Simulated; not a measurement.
# CdTe (P3_121): energy and pressure against volume

How does CdTe (P3_121) respond to strong compression and slight expansion?

Method: DFT PBEsol, scalar-relativistic, plane waves, PAW.

### Step 1. The starting structure

Symmetry: P3_121, No. 152, trigonal system. The conventional cell has a = 4.521 Å, b = 4.521 Å, c = 10.271 Å, α = 90.00°, β = 90.00°, γ = 120.00°. Around Cd (site symmetry 2) lie 4 Te at 2.83 to 2.84 Å. Around Te (site symmetry 2) lie 4 Cd at 2.83 to 2.84 Å.

As a file:

```xyz
6
Lattice="4.5211 0.0000 0.0000 -2.2605 3.9154 0.0000 0.0000 0.0000 10.2713" Properties=species:S:1:pos:R:3 pbc="T T T"
Cd   -1.1174    1.9354    6.8475
Cd    1.1431    1.9799    0.0000
Cd    2.2348    0.0000    3.4238
Te   -1.1239    1.9467    1.7119
Te    1.1366    1.9687    5.1356
Te    2.2478    0.0000    8.5594
```

An earlier run at PBEsol left this cell at 30.303 Å³/atom and 0.00 GPa (8×8×4 mesh).

### Step 2. Volume × 0.96

The input, input.yaml:

```yaml
crystal:
  lattice:
    - [4.4599672656, 0.0, 0.0]
    - [-2.2299836328, 3.862444952, 0.0]
    - [0.0, 0.0, 10.1324702685]
  atoms:
    - { symbol: Cd, position: [0.0, 0.4943148806, 0.6666666667] }
    - { symbol: Cd, position: [0.5056851194, 0.5056851194, 0.0] }
    - { symbol: Cd, position: [0.4943148806, 0.0, 0.3333333333] }
    - { symbol: Te, position: [0.0, 0.4971831827, 0.1666666667] }
    - { symbol: Te, position: [0.5028168173, 0.5028168173, 0.5] }
    - { symbol: Te, position: [0.4971831827, 0.0, 0.8333333333] }
basis:
  ecutwfc: 420
  ecutrho_ratio: 4
kpoints:
  mp_grid: { grid: [8, 8, 4] }
hamiltonian:
  xc: pbesol
scf:
  occupations: { method: gaussian, width: 0.05 }
output:
  forces: true
  stress: true
  eigenvalues: true
relax:
  f_tol: 0.01
  max_steps: 40
  cell: { stress_tol: 0.1, fix: [volume] }
```

The run is started by

```sh
$ dft run input.yaml --threads 4 --pin off --max-ram 10240MiB --backend cpu --events-out ev --progress --plain --runs-dir out
```

Standard output:

```text
Warning: RAYON_NUM_THREADS=4 ignored (pool sized by the plan → 4); use --threads N
Engine: dft, aarch64-unknown-linux-gnu
Pseudopotentials: kind: paw
Pseudopotential: Cd, paw, valence charge 20, recommended cutoff 420 eV (normal), Cd.paw
Pseudopotential: Te, paw, valence charge 16, recommended cutoff 420 eV (normal), Te.paw
Functional definition: PBEsol
  exchange = pbesol_x
  correlation = pbesol_c
Crystal: 6 atoms, lattice volume = 174.546 Å³
Basis set: ecut = 420 eV, 3435 PW (Γ), exchange–correlation on 60×60×144 points (8 copies of the dense FFT grid, shifted against one another)
Bands: 65, of which v1, the nominal top of the filled ones, is band 54 counted from 1 (53 counted from 0)
Symmetry: 6 space group operations
Space group: P3121 (ITA 152), of the structure as read, at distance tolerance 5.6e-5 Å
k-points: 35 of 256 (time reversal used)
Non-local potential: Cd, projectors of the file, l = 0: 3, l = 1: 2, l = 2: 2, l = 3: 1
Non-local potential: Te, projectors of the file, l = 0: 2, l = 1: 2, l = 2: 2, l = 3: 2
PAW form: soft (Blöchl's): semilocal exchange-correlation on the pseudo side does not see the compensation charge
PAW frozen core: Cd, regenerated for the run's functional, and the local potential with it (the file was generated under x = pbe(κ = 0.804, μ = 0.2195149727645171), c = pbe(β = 0.06672455060314922))
PAW frozen core: Te, regenerated for the run's functional, and the local potential with it (the file was generated under x = pbe(κ = 0.804, μ = 0.2195149727645171), c = pbe(β = 0.06672455060314922))
PAW one-centre angular grid: Cd, 590 points (default); XC on 64 Gauss nodes
PAW one-centre angular grid: Te, 590 points (default); XC on 64 Gauss nodes
Initial density: superposition of atomic densities (neutral atoms: chi_scale 0, normalization atom), corrected by the library's trained network
Initial wavefunctions: pseudopotential atomic-orbital guess
Functional: x = pbesol(κ = 0.804, μ = 0.12345679012345678), c = pbesol(β = 0.046)
SCF iter   1: F=—  HF=-45258.506128 eV  |F-HF|=—  |Δ(HF+E_count)|=         —  Δρ=4.08e-3  dr2=3.20e-2  ethr=1.77e-3  ⟨swp⟩=7.5  Hψ=8961  notcnv=0  defer=39
preconditioner: auto → Resta (q_TF=auto, 2.519 Å⁻¹)  ε∞=4.3  [insulator: Δε(μ)=0.196 eV  Ē_g=11.289 eV  σ=0.050 eV  W_gap=0.99  n_scr=50 (ndim 8)  ℏωp=20.7 eV  f_vac=0.016  D(μ)=0.00/eV (n_scr^D=0)  ε∞_Penn≈4.3]
SCF iter   2: F=—  HF=-45258.496439 eV  |F-HF|=—  |Δ(HF+E_count)|=   9.69e-3  Δρ=1.72e-3  dr2=7.56e-3  ethr=2.97e-5  ⟨swp⟩=2.0  Hψ=3717  notcnv=0  defer=103
SCF iter   3: F=—  HF=-45258.494897 eV  |F-HF|=—  |Δ(HF+E_count)|=   1.54e-3  Δρ=3.95e-4  dr2=3.28e-4  ethr=7.00e-6  ⟨swp⟩=2.0  Hψ=3056  notcnv=0  defer=103
SCF iter   4: F=—  HF=-45258.494930 eV  |F-HF|=—  |Δ(HF+E_count)|=   3.32e-5  Δρ=1.48e-4  dr2=4.57e-5  ethr=3.03e-7  ⟨swp⟩=2.2  Hψ=3511  notcnv=0  defer=103
SCF iter   5: F=—  HF=-45258.494949 eV  |F-HF|=—  |Δ(HF+E_count)|=   1.91e-5  Δρ=4.74e-5  dr2=4.06e-6  ethr=4.24e-8  ⟨swp⟩=2.0  Hψ=3068  notcnv=0  defer=103
SCF iter   6: F=—  HF=-45258.494952 eV  |F-HF|=—  |Δ(HF+E_count)|=   3.20e-6  Δρ=1.44e-5  dr2=2.88e-7  ethr=3.76e-9  ⟨swp⟩=2.0  Hψ=3068  notcnv=0  defer=103
SCF iter   7: F=-45258.494952 eV  HF=-45258.494952 eV  |F-HF|=2.33e-9  |Δ(HF+E_count)|=   2.68e-8  Δρ=2.72e-6  dr2=1.16e-8  ethr=9.26e-11  ⟨swp⟩=11.3  Hψ=10422  notcnv=0
SCF 1 converged in 7 iterations: F = -45258.494952 eV  dr2 = 1.16e-8
relax step   1: F+E_penalty+E_count = -45258.49495223 eV  Δ(F+E_penalty+E_count) = +0.000e0 eV  max|allowed force component| = 9.607e-3 eV/Å  Δτ_max = 0.0000 Å  P = +2.121 GPa  Ω = 174.546 Å³  fix = [volume]  reactions: volume +2.121 GPa  (7 SCF iters, dr2 threshold 1.00e-7 eV, accepted)
Basis set: ecut = 420 eV, 3447 PW (Γ), exchange–correlation on 60×60×144 points (8 copies of the dense FFT grid, shifted against one another)
Initial density: handed on by an earlier stage of this run
Initial wavefunctions: those handed on with the density
iter 1 solved again at ethr=2.09e-7 eV; its pass at ethr=3.10e-3 eV (dr2=2.26e-4 eV) is discarded
SCF iter   1: F=—  HF=-45258.495454 eV  |F-HF|=—  |Δ(HF+E_count)|=         —  Δρ=2.65e-4  dr2=1.08e-4  ethr=2.09e-7  ⟨swp⟩=3.0  Hψ=10794  notcnv=0
preconditioner: auto → Resta (q_TF=auto, 2.519 Å⁻¹)  ε∞=4.3  [insulator: Δε(μ)=0.218 eV  Ē_g=11.317 eV  σ=0.050 eV  W_gap=1.00  n_scr=50 (ndim 8)  ℏωp=20.7 eV  f_vac=0.013  D(μ)=0.00/eV (n_scr^D=0)  ε∞_Penn≈4.3]
SCF iter   2: F=—  HF=-45258.495448 eV  |F-HF|=—  |Δ(HF+E_count)|=   6.39e-6  Δρ=1.36e-4  dr2=2.99e-5  ethr=1.00e-7  ⟨swp⟩=2.0  Hψ=2765  notcnv=0
SCF iter   3: F=—  HF=-45258.495482 eV  |F-HF|=—  |Δ(HF+E_count)|=   3.44e-5  Δρ=2.75e-5  dr2=1.72e-6  ethr=2.77e-8  ⟨swp⟩=3.0  Hψ=3569  notcnv=0
SCF iter   4: F=—  HF=-45258.495482 eV  |F-HF|=—  |Δ(HF+E_count)|=   3.74e-8  Δρ=5.53e-6  dr2=6.77e-8  ethr=1.59e-9  ⟨swp⟩=2.1  Hψ=3028  notcnv=0
SCF iter   5: F=-45258.495482 eV  HF=-45258.495482 eV  |F-HF|=6.62e-10  |Δ(HF+E_count)|=   2.45e-8  Δρ=2.03e-6  dr2=5.85e-9  ethr=3.98e-11  ⟨swp⟩=6.6  Hψ=8359  notcnv=0
SCF 2 converged in 5 iterations: F = -45258.495482 eV  dr2 = 5.85e-9
relax step   2: F+E_penalty+E_count = -45258.49548208 eV  Δ(F+E_penalty+E_count) = -5.299e-4 eV  max|allowed force component| = 9.951e-3 eV/Å  Δτ_max = 0.0059 Å  P = +2.094 GPa  Ω = 174.546 Å³  energy of the carried Pulay correction = -1.848e-6 eV  fix = [volume]  reactions: volume +2.094 GPa  (5 SCF iters, dr2 threshold 4.30e-8 eV, accepted)
Basis set: ecut = 420 eV, 3449 PW (Γ), exchange–correlation on 60×60×144 points (8 copies of the dense FFT grid, shifted against one another)
iter 1 solved again at ethr=2.41e-8 eV; its pass at ethr=3.10e-3 eV (dr2=2.60e-5 eV) is discarded
SCF iter   1: F=—  HF=-45258.495590 eV  |F-HF|=—  |Δ(HF+E_count)|=         —  Δρ=1.62e-4  dr2=2.32e-5  ethr=2.41e-8  ⟨swp⟩=3.0  Hψ=10662  notcnv=0
SCF iter   2: F=—  HF=-45258.495617 eV  |F-HF|=—  |Δ(HF+E_count)|=   2.68e-5  Δρ=8.07e-5  dr2=4.83e-6  ethr=2.15e-8  ⟨swp⟩=2.0  Hψ=2724  notcnv=0
SCF iter   3: F=—  HF=-45258.495595 eV  |F-HF|=—  |Δ(HF+E_count)|=   2.17e-5  Δρ=1.58e-5  dr2=3.77e-7  ethr=4.47e-9  ⟨swp⟩=2.0  Hψ=3090  notcnv=0
SCF iter   4: F=—  HF=-45258.495595 eV  |F-HF|=—  |Δ(HF+E_count)|=   5.72e-8  Δρ=3.48e-6  dr2=1.79e-8  ethr=3.49e-10  ⟨swp⟩=2.0  Hψ=3104  notcnv=0
SCF iter   5: F=—  HF=-45258.495595 eV  |F-HF|=—  |Δ(HF+E_count)|=   3.25e-9  Δρ=1.43e-6  dr2=2.81e-9  ethr=1.66e-11  ⟨swp⟩=2.0  Hψ=4056  notcnv=0
SCF iter   6: F=—  HF=-45258.495595 eV  |F-HF|=—  |Δ(HF+E_count)|=  2.47e-10  Δρ=4.38e-7  dr2=2.82e-10  ethr=2.60e-12  ⟨swp⟩=2.0  Hψ=4059  notcnv=0
SCF iter   7: F=-45258.495595 eV  HF=-45258.495595 eV  |F-HF|=2.18e-11  |Δ(HF+E_count)|=  5.82e-11  Δρ=1.13e-7  dr2=2.08e-11  ethr=1.00e-12  ⟨swp⟩=4.2  Hψ=7178  notcnv=0
SCF 3 converged in 7 iterations: F = -45258.495595 eV  dr2 = 2.08e-11
relax step   3: F+E_penalty+E_count = -45258.49559531 eV  Δ(F+E_penalty+E_count) = -1.132e-4 eV  max|allowed force component| = 7.262e-3 eV/Å  Δτ_max = 0.0043 Å  P = +2.087 GPa  Ω = 174.546 Å³  energy of the carried Pulay correction = -2.300e-6 eV  fix = [volume]  reactions: volume +2.087 GPa  (7 SCF iters, accepted)
[... from here on, the SCF cycles and remarks between the steps are left out ...]
relax step   4: F+E_penalty+E_count = -45258.49623005 eV  Δ(F+E_penalty+E_count) = -6.347e-4 eV  max|allowed force component| = 1.131e-2 eV/Å  Δτ_max = 0.0278 Å  P = +2.051 GPa  Ω = 174.546 Å³  energy of the carried Pulay correction = -3.419e-6 eV  fix = [volume]  reactions: volume +2.051 GPa  (8 SCF iters, accepted)
relax step   5: F+E_penalty+E_count = -45258.49754064 eV  Δ(F+E_penalty+E_count) = -1.311e-3 eV  max|allowed force component| = 1.670e-2 eV/Å  Δτ_max = 0.0330 Å  P = +1.997 GPa  Ω = 174.546 Å³  energy of the carried Pulay correction = -4.098e-6 eV  fix = [volume]  reactions: volume +1.997 GPa  (7 SCF iters, dr2 threshold 8.00e-9 eV, accepted)
relax step   6: F+E_penalty+E_count = -45258.50476730 eV  Δ(F+E_penalty+E_count) = -7.227e-3 eV  max|allowed force component| = 1.563e-2 eV/Å  Δτ_max = 0.1057 Å  P = +1.709 GPa  Ω = 174.546 Å³  energy of the carried Pulay correction = -4.543e-6 eV  fix = [volume]  reactions: volume +1.709 GPa  (7 SCF iters, dr2 threshold 2.99e-8 eV, accepted)
relax step   7: F+E_penalty+E_count = -45258.50167455 eV  Δ(F+E_penalty+E_count) = +3.093e-3 eV  max|allowed force component| = 6.114e-2 eV/Å  Δτ_max = 0.1960 Å  P = +0.691 GPa  Ω = 174.546 Å³  energy of the carried Pulay correction = -3.543e-6 eV  fix = [volume]  (8 SCF iters, dr2 threshold 2.78e-8 eV, rejected (line search))
relax step   8: F+E_penalty+E_count = -45258.50835948 eV  Δ(F+E_penalty+E_count) = -3.592e-3 eV  max|allowed force component| = 9.540e-3 eV/Å  Δτ_max = 0.0578 Å  P = +1.495 GPa  Ω = 174.546 Å³  energy of the carried Pulay correction = -3.318e-6 eV  fix = [volume]  reactions: volume +1.495 GPa  (9 SCF iters, accepted)
relax step   9: F+E_penalty+E_count = -45258.50737745 eV  Δ(F+E_penalty+E_count) = +9.820e-4 eV  max|allowed force component| = 2.166e-2 eV/Å  Δτ_max = 0.0980 Å  P = +0.971 GPa  Ω = 174.546 Å³  energy of the carried Pulay correction = -4.941e-6 eV  fix = [volume]  (9 SCF iters, rejected (line search))
relax step  10: F+E_penalty+E_count = -45258.50927867 eV  Δ(F+E_penalty+E_count) = -9.192e-4 eV  max|allowed force component| = 2.672e-3 eV/Å  Δτ_max = 0.0348 Å  P = +1.329 GPa  Ω = 174.546 Å³  energy of the carried Pulay correction = -3.742e-6 eV  fix = [volume]  reactions: volume +1.329 GPa  (9 SCF iters, accepted)
Initial wavefunctions: pseudopotential atomic-orbital guess (no wavefunctions were taken with the density)
iter 1 solved again at ethr=1.81e-7 eV; its pass at ethr=3.10e-3 eV (dr2=1.95e-4 eV) is discarded
SCF iter   1: F=—  HF=-45258.509200 eV  |F-HF|=—  |Δ(HF+E_count)|=         —  Δρ=8.05e-5  dr2=2.62e-7  ethr=1.81e-7  ⟨swp⟩=4.1  Hψ=14807  notcnv=0  defer=1
preconditioner: auto → Resta (q_TF=auto, 2.519 Å⁻¹)  ε∞=4.4  [insulator: Δε(μ)=0.364 eV  Ē_g=11.247 eV  σ=0.050 eV  W_gap=1.00  n_scr=50 (ndim 8)  ℏωp=20.7 eV  f_vac=0.025  D(μ)=0.00/eV (n_scr^D=0)  ε∞_Penn≈4.4]
SCF iter   2: F=—  HF=-45258.509270 eV  |F-HF|=—  |Δ(HF+E_count)|=   6.99e-5  Δρ=4.07e-5  dr2=6.73e-8  ethr=2.43e-10  ⟨swp⟩=2.3  Hψ=4101  notcnv=0
SCF iter   3: F=-45258.509281 eV  HF=-45258.509281 eV  |F-HF|=3.64e-11  |Δ(HF+E_count)|=   1.12e-5  Δρ=4.27e-7  dr2=1.23e-10  ethr=1.00e-12  ⟨swp⟩=7.2  Hψ=11084  notcnv=0
SCF 11 converged in 3 iterations: F = -45258.509281 eV  dr2 = 1.23e-10
relax step  11: F+E_penalty+E_count = -45258.50928105 eV  Δ(F+E_penalty+E_count) = -2.385e-6 eV  max|allowed force component| = 2.670e-3 eV/Å  Δτ_max = 0.0000 Å  P = +1.328 GPa  Ω = 174.546 Å³  fix = [volume]  reactions: volume +1.328 GPa  stress off target by 2.24e-3 GPa on what of the cell is left free  SCF on the basis re-selected at this cell (its energy is not comparable with the rows above)  (3 SCF iters)
basis re-selected at this cell: Δ(F+E_penalty+E_count) = -2.385e-6 eV, ΔP = -0.001 GPa vs the last step (what re-selecting the basis moved, of the pressure what is left beyond the Pulay correction that the steps carried, after the strain that the cell walked since its last selection, with what the two solves' SCF thresholds leave and, on support functions, any second-order correction that the steps lacked; it is no measure of the basis error at this ecutwfc). This SCF's stress stands 2.24e-3 GPa from its target on what of the cell is left free (relax.cell.stress_tol is 1.00e-1 GPa) and its largest allowed force component is 2.67e-3 eV/Å (relax.f_tol is 1.00e-2 eV/Å): within both
SCF converged after 3 iterations
Free energy (F): -45258.509281 eV
Harris-Foulkes:  -45258.509281 eV  (|F-HF|=3.64e-11)
Internal energy: -45258.509281 eV  (E = F + TS)
E sigma→0 (E₀):  -45258.509281 eV
Fermi energy:    9.894640 eV
--- Per-component energies (eV) ---
  E_band       = -2158.459670
  E_kinetic    = 2059.410396
  E_local      = -14398.829308  (includes V_loc(G=0)·N_el)
  E_nonlocal   = -813.709596
  E_hartree    = 7366.223756
  E_xc         = -897.262052
  E_vxc        = -976.736639  (∫ρ·V_xc dr)
  E_paw        = -25796.433993  (= ΣΔE_a)
  E_vpaw       = -2761.041725  (= ΣTr[D̂ρ^β])
  E_aug_tail   = -0.000487  (compensation charges beyond the density's cutoff)
  E_ewald      = -12780.058321
  E_core_change = 2.150325  (= ΣΔE_core)
  E_smearing   = -0.000000  (= −TS)
  E_closure    = 0.000000  (closes the sum)
  Σ components = -45258.509281   (vs F -45258.509281, Δ=0.00e0)
--- Forces (eV/Å), atoms counted from 1 ---
  atom   1  Cd     0.00099997    -0.00173199     0.00000000
  atom   2  Cd     0.00099997     0.00173199    -0.00000000
  atom   3  Cd    -0.00199993     0.00000000    -0.00000000
  atom   4  Te     0.00133509    -0.00231245     0.00000000
  atom   5  Te     0.00133509     0.00231245     0.00000000
  atom   6  Te    -0.00267019     0.00000000     0.00000000
  max |Σ_I F_I| component: 6.59e-17 eV/Å
--- Stress (GPa, compression-positive) ---
        1.329107       0.000000       0.000000
        0.000000       1.329107      -0.000000
        0.000000       0.000000       1.325741
  P = ⅓ Tr σ = 1.3280 GPa (13.280 kbar)
--- Band table (eV; the first three rows and the last of 35) ---
  k-point 0: bands = ["-92.6242", "-92.6242", "-92.6242", "-53.7231", "-53.7231", "-53.7231", "-53.7203", "-53.7203", "-53.7202", "-53.7084", "-53.7084", "-53.7082", "-26.6016", "-26.6016", "-26.5999", "-26.5900", "-26.5899", "-26.5899", "-26.5744", "-26.5744", "-26.5743", "-26.5451", "-26.5445", "-26.5445", "-26.5433", "-26.5422", "-26.5422", "-2.2039", "-1.4432", "-1.4432", "1.0417", "1.0417", "1.1907", "1.2061", "1.2061", "1.2621", "1.3276", "1.3276", "1.3296", "1.3362", "1.3670", "1.3670", "1.3977", "1.4611", "1.4611", "5.4507", "5.4507", "7.8597", "9.0119", "9.0119", "9.2022", "9.2022", "9.3007", "9.5793", "10.0769", "12.1940", "12.1940", "13.9884", "13.9884", "14.3596", "14.3596", "14.8509", "15.5922", "16.3577", "16.3726"]
  k-point 1: bands = ["-92.6242", "-92.6242", "-92.6242", "-53.7231", "-53.7231", "-53.7231", "-53.7203", "-53.7202", "-53.7202", "-53.7084", "-53.7083", "-53.7083", "-26.6020", "-26.6010", "-26.6000", "-26.5900", "-26.5899", "-26.5899", "-26.5744", "-26.5743", "-26.5743", "-26.5450", "-26.5447", "-26.5443", "-26.5432", "-26.5426", "-26.5420", "-2.1457", "-1.7279", "-1.2052", "0.9804", "1.1174", "1.1815", "1.1967", "1.2246", "1.2436", "1.3171", "1.3256", "1.3333", "1.3358", "1.3373", "1.3871", "1.4023", "1.4284", "1.5249", "4.7878", "6.3766", "7.9331", "8.6295", "8.6886", "8.9863", "9.1539", "9.3680", "9.5606", "10.8455", "12.0823", "12.1496", "13.6617", "14.3812", "14.5294", "14.5684", "14.8370", "15.5122", "15.6395", "16.2306"]
  k-point 2: bands = ["-92.6242", "-92.6242", "-92.6242", "-53.7231", "-53.7231", "-53.7231", "-53.7203", "-53.7202", "-53.7202", "-53.7085", "-53.7083", "-53.7083", "-26.6022", "-26.6004", "-26.6004", "-26.5900", "-26.5900", "-26.5899", "-26.5744", "-26.5743", "-26.5743", "-26.5449", "-26.5449", "-26.5443", "-26.5429", "-26.5429", "-26.5419", "-1.9787", "-1.9787", "-1.1099", "0.9558", "1.1711", "1.1877", "1.1877", "1.2172", "1.2172", "1.3171", "1.3171", "1.3297", "1.3297", "1.3391", "1.3914", "1.4130", "1.4130", "1.5627", "4.5390", "7.4279", "7.4279", "8.3019", "8.3019", "8.9718", "9.2621", "9.2621", "9.7124", "11.6329", "11.6329", "12.1147", "13.5568", "14.6720", "14.7360", "14.7360", "14.8653", "15.3583", "15.3583", "15.7911"]
  k-point 34: bands = ["-92.6242", "-92.6242", "-92.6242", "-53.7232", "-53.7232", "-53.7232", "-53.7203", "-53.7203", "-53.7202", "-53.7084", "-53.7084", "-53.7083", "-26.6020", "-26.6017", "-26.6002", "-26.5894", "-26.5893", "-26.5892", "-26.5744", "-26.5738", "-26.5737", "-26.5450", "-26.5445", "-26.5445", "-26.5424", "-26.5420", "-26.5417", "-1.3738", "-1.3211", "-1.2838", "1.0281", "1.2240", "1.2255", "1.2586", "1.2711", "1.2982", "1.3060", "1.3552", "1.3637", "1.3985", "1.4003", "1.4135", "1.6379", "1.8522", "1.9186", "4.6380", "5.2623", "5.9888", "6.6558", "6.7630", "6.8504", "7.2116", "7.9907", "8.9741", "12.0714", "12.1016", "12.4423", "13.7341", "13.7990", "14.1598", "15.1896", "15.4891", "16.4180", "16.4641", "16.9864"]
--- Relaxed structure (10 steps of the walk, 8 accepted, 1 SCFs on fresh bases) ---
  F+E_penalty+E_count = -45258.50928105 eV   max|allowed force component| = 2.670e-3 eV/Å   (the final SCF, on the basis selected at the relaxed cell)
  cell:  # Å, volume = 174.5458 Å³
    - [4.442798151916433, 0.0, 0.0]
    - [-2.2213990759582165, 3.847576063446186, -7.320864588917671e-34]
    - [0.0, -1.920504854003654e-33, 10.21093508773499]
  atoms:
    - { symbol: Cd, position: [1.6638222977572547e-34, 0.43477678372686385, 0.6666666666666666] }
    - { symbol: Cd, position: [0.5652232162731361, 0.565223216273136, -1.1193309380378164e-34] }
    - { symbol: Cd, position: [0.4347767837268638, -1.6842215528526572e-19, 0.3333333333333333] }
    - { symbol: Te, position: [2.7755575615628914e-17, 0.4640099721451433, 0.1666666666666666] }
    - { symbol: Te, position: [0.5359900278548568, 0.5359900278548568, 0.49999999999999994] }
    - { symbol: Te, position: [0.4640099721451432, -1.6842215528526575e-19, 0.8333333333333331] }
```

It took 1.8 min on 4 threads of Arm Neoverse V2, shared host; peak memory 0.71 GiB.

How the relaxation went:

| step | energy from step 1 (meV/atom) | largest force component (eV/Å) | pressure (GPa) | volume (Å³/atom) |
| --- | --- | --- | --- | --- |
| 1 | 0.0 | 0.010 | 2.12 | 29.091 |
| 2 | -0.1 | 0.010 | 2.09 | 29.091 |
| 3 | -0.1 | 0.007 | 2.09 | 29.091 |
| 4 | -0.2 | 0.011 | 2.05 | 29.091 |
| 5 | -0.4 | 0.017 | 2.00 | 29.091 |
| 6 | -1.6 | 0.016 | 1.71 | 29.091 |
| 7 | -1.1 | 0.061 | 0.69 | 29.091 |
| 8 | -2.2 | 0.010 | 1.50 | 29.091 |
| 9 | -2.1 | 0.022 | 0.97 | 29.091 |
| 10 | -2.4 | 0.003 | 1.33 | 29.091 |
| 11 | -2.4 | 0.003 | 1.33 | 29.091 |

Step 1 is the start. Steps 7, 9 were tried and not accepted. Step 11 repeats the geometry before it on a plane-wave basis chosen anew for the final cell, which leaves the energy as it was. The run keeps the 6 symmetry operations that it found, so it can't reach a distortion that breaks them.

This gives: volume 29.091 Å³/atom, pressure 1.33 GPa, gap on the mesh 0.36 eV.

[end of part 1 of 4]
